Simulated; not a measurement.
Molecular dynamics of Cs7S20, charge -1

Input:

```yaml
accuracy: low
crystal:
  lattice:
    - [6.950632, 0.0, 0.0]
    - [0.0, 7.343049, 0.0]
    - [0.0, 0.0, 18.757488]
  atoms:
    - { symbol: Cs, position: [0.24477154, 0.41827944, 0.00935234] }
    - { symbol: Cs, position: [0.78097528, 0.96645284, 0.97920342] }
    - { symbol: Cs, position: [0.69355228, 0.08586723, 0.42761415] }
    - { symbol: Cs, position: [0.24120587, 0.28909973, 0.51695885] }
    - { symbol: Cs, position: [0.05678373, 0.82248184, 0.65000153] }
    - { symbol: Cs, position: [0.46869624, 0.30668623, 0.20251617] }
    - { symbol: Cs, position: [1.09417289, 0.32005961, 0.79750713] }
    - { symbol: S, position: [0.00802374, 0.07175277, 0.15647126] }
    - { symbol: S, position: [0.64814033, 0.37581973, 0.95420455] }
    - { symbol: S, position: [0.93501708, 0.59550541, 0.51115732] }
    - { symbol: S, position: [0.46086737, 0.71980033, 0.53644386] }
    - { symbol: S, position: [0.35213422, 0.79519271, 0.08542091] }
    - { symbol: S, position: [1.11083417, 0.73006915, 0.88283503] }
    - { symbol: S, position: [0.43106684, 0.49633672, 0.36403506] }
    - { symbol: S, position: [-0.13603937, 0.27701693, 0.64129482] }
    - { symbol: S, position: [0.76403078, 0.00074317, 0.21388991] }
    - { symbol: S, position: [0.5752818, 0.45628874, 0.8509083] }
    - { symbol: S, position: [0.11839992, 0.76567855, 0.44935246] }
    - { symbol: S, position: [0.54889714, 0.67528539, 0.64191254] }
    - { symbol: S, position: [0.72583854, 0.71893347, 0.2137873] }
    - { symbol: S, position: [0.63356933, 0.70890616, 0.81996282] }
    - { symbol: S, position: [0.00734329, 0.72049109, 0.34823155] }
    - { symbol: S, position: [0.51382286, -0.11392463, 0.6998936] }
    - { symbol: S, position: [0.58075137, 0.65469145, 0.10965219] }
    - { symbol: S, position: [0.34959311, 0.87004709, 0.85871222] }
    - { symbol: S, position: [0.15053794, 0.45767908, 0.33247189] }
    - { symbol: S, position: [0.57701278, 0.1661109, 0.66190751] }
total_charge: -1
basis:
  ecutwfc: 420.0
kpoints:
  mp_grid: { grid: [2, 2, 1] }
hamiltonian:
  xc: lda
scf:
  occupations: { method: fermi_dirac, width: 0.05 }
  lower_state_search: "off"
md:
  timestep: 2
  n_steps: 190
  ensemble: nvt_langevin
  temperature: 2400.0
  initial_velocities: maxwell_boltzmann
  seed: 893536
  friction: 0.005
```

Run as:

```bash
$ dft run input.yaml --threads 2 --pin off --max-ram 5120MiB --backend cpu --events-out ev --progress --plain --runs-dir out
```

It goes on from the last frame of an earlier run, with new velocities.

Output, in part (step lines):

```
md step     0: t =     0.00 fs  T =  2311.1 K  F+E_penalty+E_count = -55930.80510562 eV  E_kin = 8.065824 eV  (12 SCF iters)
md step     1: t =     2.00 fs  T =  2369.6 K  F+E_penalty+E_count = -55930.95397416 eV  E_kin = 8.269886 eV  (10 SCF iters)
md step     2: t =     4.00 fs  T =  2370.7 K  F+E_penalty+E_count = -55930.99842113 eV  E_kin = 8.273651 eV  (10 SCF iters)
md step     3: t =     6.00 fs  T =  2354.2 K  F+E_penalty+E_count = -55930.94388546 eV  E_kin = 8.216154 eV  (10 SCF iters)
md step     4: t =     8.00 fs  T =  2378.0 K  F+E_penalty+E_count = -55930.78889752 eV  E_kin = 8.299263 eV  (10 SCF iters)
md step     5: t =    10.00 fs  T =  2416.0 K  F+E_penalty+E_count = -55930.52934088 eV  E_kin = 8.431841 eV  (7 SCF iters)
md step     6: t =    12.00 fs  T =  2299.4 K  F+E_penalty+E_count = -55930.19430474 eV  E_kin = 8.024807 eV  (8 SCF iters)
md step     7: t =    14.00 fs  T =  2189.7 K  F+E_penalty+E_count = -55929.83167280 eV  E_kin = 7.642252 eV  (8 SCF iters)
[... lines left out ...]
md step   190: t =   380.00 fs  T =  2426.7 K  F+E_penalty+E_count = -55926.13924289 eV  E_kin = 8.469360 eV  (16 SCF iters)
```

The steps, from the saved trajectory:

```tsv
time (fs)	T (K)	potential energy less start (eV)
0	2311	0.000
12	2299	0.611
24	1899	1.546
36	1952	1.382
48	1737	2.065
60	1666	2.678
72	2050	2.186
84	2322	1.717
96	2321	2.223
108	2337	2.731
120	2719	1.721
132	2700	1.756
144	2690	2.162
156	2484	1.887
168	2400	1.960
180	2578	1.991
192	2356	2.262
204	2285	2.826
216	2204	2.877
228	2483	2.698
240	2680	2.368
252	2708	3.100
264	2586	3.412
276	2555	3.067
288	2434	3.539
300	2448	4.083
312	2363	3.827
324	2070	4.733
336	2122	4.822
348	2518	4.026
360	2382	4.608
372	2124	5.494
```

The run went to its last step. A run of 0.38 ps of so small a system gives no equilibrium averages. Limits of this set-up: no spin, though dangling bonds at a vacancy may carry it, a small cell, in which the defect meets its images, a typed lattice constant that wasn't relaxed here, low accuracy level, charged cell in a uniform background, uncorrected.

Mean squared displacements from the first frame to the last, about the centre of mass: Cs 3.36 Å², S 3.17 Å².

Last frame:

```xyz
27
Lattice="6.9506 0.0000 0.0000 0.0000 7.3430 0.0000 0.0000 0.0000 18.7575" Properties=species:S:1:pos:R:3
Cs 0.040 3.648 0.251
Cs 4.240 6.811 18.444
Cs 6.388 2.272 6.933
Cs 1.717 -0.046 10.401
Cs -0.322 4.506 12.340
Cs 1.696 1.990 4.037
Cs 8.121 0.933 13.526
S -2.056 0.213 3.205
S 3.785 2.219 18.273
S 6.967 5.622 7.975
S 6.124 6.364 9.340
S 2.409 5.296 2.358
S 6.244 5.309 16.016
S 4.115 4.820 7.314
S -1.295 2.514 10.303
S 4.622 -1.534 4.056
S 3.571 2.683 16.370
S 1.711 6.541 7.147
S 4.146 6.574 12.304
S 6.170 4.622 3.643
S 3.873 4.415 15.732
S 0.928 5.975 5.336
S 4.363 1.127 13.368
S 3.723 3.786 2.127
S 1.256 4.890 15.885
S 2.284 3.524 7.513
S 4.278 2.595 11.765
```

Run time: 33 min on 2 threads of AMD EPYC 7B13 (Zen 3) (shared host), peak memory 2 GiB.
